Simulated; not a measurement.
# A point defect in ZnS: Zn vacancy, part 4 of 4

A defect calculation: Zn vacancy in ZnS, supercell of 16 sites, in the charges 0, -1, -2.

DFT PBE, scalar-relativistic, plane waves, PAW. Earlier steps stand in the parts before.

### 14 The log goes on: Zn vacancy (site b), charge -2, atoms relaxed at the host's cell, started again with a moment of 2 muB

The log, continued:

```text
SCF iter   2: F=—  HF=-30445.527062 eV  |F-HF|=—  |Δ(HF+E_count)|=   1.09e-7  Δρ=3.65e-6 (↑3.65e-6 ↓3.38e-6)  dr2=2.71e-7  dr2_m=2.14e-9  M=0.000 μB ∫|m|=0.000 μB  β_m=0.65  ethr=2.62e-10  ⟨swp⟩=1.0  Hψ=148  notcnv=0
SCF iter   3: F=-30445.527062 eV  HF=-30445.527062 eV  |F-HF|=6.94e-8  |Δ(HF+E_count)|=   2.27e-7  Δρ=2.34e-6 (↑2.34e-6 ↓2.33e-6)  dr2=5.23e-8  dr2_m=2.30e-11  M=0.000 μB ∫|m|=0.000 μB  ethr=7.46e-11  ⟨swp⟩=3.0  Hψ=616  notcnv=0
the starting moments were not kept: the SCF closed with an absolute magnetisation of 3.8e-6 μB, where they sum to 2 μB in size (4 sites). That is at most 0.1 of that sum. Measured as dr2_m measures the in/out step, that magnetisation stands 5.7e-13 eV from none, at or under the dr2_threshold of 1.0e-7 eV: it is no larger than a step whose dr2_m would equal this threshold.
SCF 2 converged in 3 iterations: F = -30445.527062 eV  dr2 = 5.23e-8
relax step   2: F+E_penalty+E_count = -30445.52706203 eV  Δ(F+E_penalty+E_count) = -4.330e-8 eV  max|allowed force component| = 1.749e-2 eV/Å  Δτ_max = 0.0000 Å  (3 SCF iters, accepted)
SCF converged after 3 iterations
Magnetization: 0.0000 μB (67.0000 up, 67.0000 down)
Absolute magnetization: 0.0000 μB (∫|ρ↑−ρ↓|, with the PAW one-centre terms)
Spin contamination: 0.0000 ħ² per cell (⟨S²⟩ above its minimum at these occupations)
Per-site moments (μB) at R_I (Å): [(4.8162372821797564e-8, 0.9454197646717182), (4.8162372968789563e-8, 0.9454197646717183), (4.816237278863728e-8, 0.9454197646717187), (2.8876325897935052e-8, 0.9482849285525012), (2.8876325735620107e-8, 0.948284928552501), (7.538353200879203e-8, 0.9715635573700373), (2.887632600562537e-8, 0.948284928552501), (3.0971492920704e-7, 0.9597182961528885), (1.4265039827567905e-9, 0.9756550170923273), (1.4265039876590201e-9, 0.9756550170923269), (1.42650397929082e-9, 0.9756550170923272), (2.187337305277473e-8, 0.9454197646717182), (2.1873373045257222e-8, 0.9454197646717183), (-3.168259412275141e-8, 0.9715635573700373), (2.1873373119218726e-8, 0.9454197646717187)]
Free energy (F): -30445.527062 eV
Harris-Foulkes:  -30445.527062 eV  (|F-HF|=6.94e-8)
Internal energy: -30445.527062 eV  (E = F + TS)
E sigma→0 (E₀):  -30445.527062 eV
Fermi energy:    6.139461 eV
--- Per-component energies (eV) ---
  E_band       = -70.588919
  E_kinetic    = 1802.962184
  E_local      = -15334.553628  (includes V_loc(G=0)·N_el)
  E_nonlocal   = 4533.836013
  E_hartree    = 6420.810981
  E_xc         = -1754.357704
  E_vxc        = -1085.350991  (∫ρ·V_xc dr)
  E_paw        = -17605.219257  (= ΣΔE_a)
  E_vpaw       = -2829.080431  (= ΣTr[D̂ρ^β])
  E_aug_tail   = -0.002492  (compensation charges beyond the density's cutoff)
  E_ewald      = -8509.003160
  E_smearing   = -0.000000  (= −TS)
  E_closure    = 0.000000  (closes the sum)
  E_deformation_potential = -21.697094  (in the stress; not in F)
  Σ components = -30445.527062   (vs F -30445.527062, Δ=0.00e0)
--- Forces (eV/Å), atoms counted from 1 ---
  atom   1  Zn     0.00000000     0.00353891    -0.01043148
  atom   2  Zn     0.00306478    -0.00176945    -0.01043148
  atom   3  Zn    -0.00306478    -0.00176945    -0.01043148
  atom   4  Zn     0.00620894    -0.00358473    -0.01045374
  atom   5  Zn    -0.00620894    -0.00358473    -0.01045374
  atom   6  Zn     0.00000000     0.00000000    -0.01106753
  atom   7  Zn     0.00000000     0.00716946    -0.01045374
  atom   8  S     -0.00000000     0.00000000    -0.00288669
  atom   9  S     -0.00000000    -0.01158128     0.00800943
  atom  10  S     -0.01002968     0.00579064     0.00800943
  atom  11  S      0.01002968     0.00579064     0.00800943
  atom  12  S      0.00920320    -0.00531347     0.01169580
  atom  13  S     -0.00920320    -0.00531347     0.01169580
  atom  14  S     -0.00000000    -0.00000000     0.01748922
  atom  15  S      0.00000000     0.01062694     0.01169580
  max |Σ_I F_I| component: 4.97e-6 eV/Å
--- Charged-cell corrections in eV (Makov–Payne, q = -2.000 e, ε = [9.001, 9.001, 9.606]) ---
  F (periodic)     = -30445.527062  (uncorrected; the corrections below are reported, never added to it)
  E_corr1          = +1.295261  (monopole, q²α_M/2ε̄L, of the cell on which ε is isotropic)
  F Makov-Payne    = -30444.231801  (F + E_corr1; no measured alignment; for a localised charge, not one spread in a band: unchecked)
  no potential alignment in this run, which stands beside a crystal: run the host's input off dft write-host-input, and read the two finished runs by dft place-levels (neither reads a slab, a wire or a sheet, whose cell leaves a vacuum)
--- Band table (eV) ---
[... 2 lines left out ...]
--- Relaxed structure (2 steps of the walk, 2 accepted, 0 SCFs on fresh bases) ---
  F+E_penalty+E_count = -30445.52706203 eV   max|allowed force component| = 1.749e-2 eV/Å
  atoms:
    - { symbol: Zn, position: [-0.012921785600000001, 0.1813187129333334, 0.3406593564666667] }
    - { symbol: Zn, position: [-0.012921785600000001, 0.6593406435333334, 0.8186812870666668] }
    - { symbol: Zn, position: [-0.012921785600000001, 0.6593406435333334, 0.34065935646666673] }
    - { symbol: Zn, position: [0.5178787656000001, 0.32695037566666674, 0.15390075133333334] }
    - { symbol: Zn, position: [0.5178787656000001, 0.32695037566666674, 0.6730496243333335] }
    - { symbol: Zn, position: [0.49338843410000005, 0.8333333333333334, 0.16666666666666669] }
    - { symbol: Zn, position: [0.5178787656000001, 0.8460992486666667, 0.6730496243333334] }
    - { symbol: S, position: [0.3710043555, 0.1666666666666667, 0.8333333333333333] }
    - { symbol: S, position: [0.3687194053, 0.16838395320000002, 0.3341919766] }
    - { symbol: S, position: [0.3687194053, 0.6658080234000001, 0.8316160468] }
    - { symbol: S, position: [0.3687194053, 0.6658080234, 0.3341919766] }
    - { symbol: S, position: [0.8824467478000001, 0.33017698723333333, 0.16035397446666666] }
    - { symbol: S, position: [0.8824467478000001, 0.3301769872333334, 0.6698230127666668] }
    - { symbol: S, position: [0.8669711374000001, 0.8333333333333334, 0.16666666666666669] }
    - { symbol: S, position: [0.8824467478000001, 0.8396460255333336, 0.6698230127666668] }
--- Löwdin populations: 15 sites ---
  site symbol       q [e]    m [muB]
     0     Zn     10.7318     0.0000
     1     Zn     10.7318     0.0000
     2     Zn     10.7318     0.0000
     3     Zn     10.7424    -0.0000
     4     Zn     10.7424    -0.0000
     5     Zn     10.7266     0.0000
     6     Zn     10.7424    -0.0000
     7      S      7.1288     0.0000
     8      S      7.1896     0.0000
     9      S      7.1896     0.0000
    10      S      7.1896     0.0000
    11      S      7.1432    -0.0000
    12      S      7.1432    -0.0000
    13      S      7.2054    -0.0000
    14      S      7.1432    -0.0000
  spilling = 0.011329 (of n_electrons = 134.000000)
```

It took 3.2 s on 4 threads of Arm Neoverse V2, shared host; peak memory 0.52 GiB.

The steps of the relaxation:

```tsv
step	energy from step 1 (eV/cell)	largest force component (eV/Å)
1	0.0000	0.0175
2	0.0000	0.0175
```

Step 1 is the start. Step 2 solves the same geometry again.

Both starts end within 3 meV of each other, with 0.00 and 0.00 μB.

### 15 Putting the energies together

| charge | E(defect cell) - E(host) (eV) | image and alignment correction (eV) | over the neutral state, Fermi level at the valence top (eV) | formation energy (eV) | moment over the host's (μB) | largest move (Å) | neighbours |
| --- | --- | --- | --- | --- | --- | --- | --- |
| 0 | 3321.933 | 0.000 | 0.000 | 2.90 | 2.00 | 0.19 | 1 S at 2.18 Å, 3 S at 2.40 Å |
| -1 | 3327.108 | 1.126 | 0.778 | 3.68 | 1.00 | 0.13 | 1 S at 2.27 Å, 3 S at 2.35 Å |
| -2 | 3332.314 | 2.639 | 1.981 | 4.88 | 0.00 | 0.17 | 3 S at 2.30 Å, 1 S at 2.34 Å |

Atoms are taken from and returned to the elements' standard states: Zn -3319.030 eV an atom at this level. Charged cells are corrected for image charges with the static dielectric tensor and aligned with the host's potential at far atoms (dft place-levels); the valence top of the host lies at 5.519 eV on the runs' scale, and no band-filling term is added.

```tsv
Fermi level (eV)	charge 0	charge -1	charge -2
0.00	2.90	3.68	4.88
0.52	2.90	3.16	3.84
1.04	2.90	2.64	2.80
1.56	2.90	2.12	1.76
2.08	2.90	1.60	0.72
```

### 16 What came out

What follows sums up all 4 parts.

```
                                                  quantity                         value
        formation energy, neutral (Γ alone, not converged)                       2.90 eV
                                 moment, neutral (Γ alone)                       2.00 μB
nearest atoms after relaxation, one image of each, neutral  1 S at 2.18 Å, 3 S at 2.40 Å
                        level (0/-1) above the valence top                       0.78 eV
                       level (-1/-2) above the valence top                       1.20 eV
```

The zone centre alone is far too coarse a mesh for this cell, so these numbers show that error and are not the defect's properties. The neutral defect changes the cell's moment by 2.00 μB. Among the charges computed the stable one is 0 at the valence top, changing to -1 at 0.78 eV, changing to -2 at 1.20 eV, in a gap of 2.08 eV. The alignment term, up to 1.34 eV here, is marked as doubtful by the program in a cell of this size. Levels are placed in the host's Kohn-Sham gap, which is usually too small at this level and squeezes them. With 16 host sites the defect feels its images, so energies are good to tenths of an eV at best. A distortion of lower symmetry was not tried. Where the defect's electrons or holes spill into a band, band filling in so small a cell adds more. Starting moments were lost in some runs.
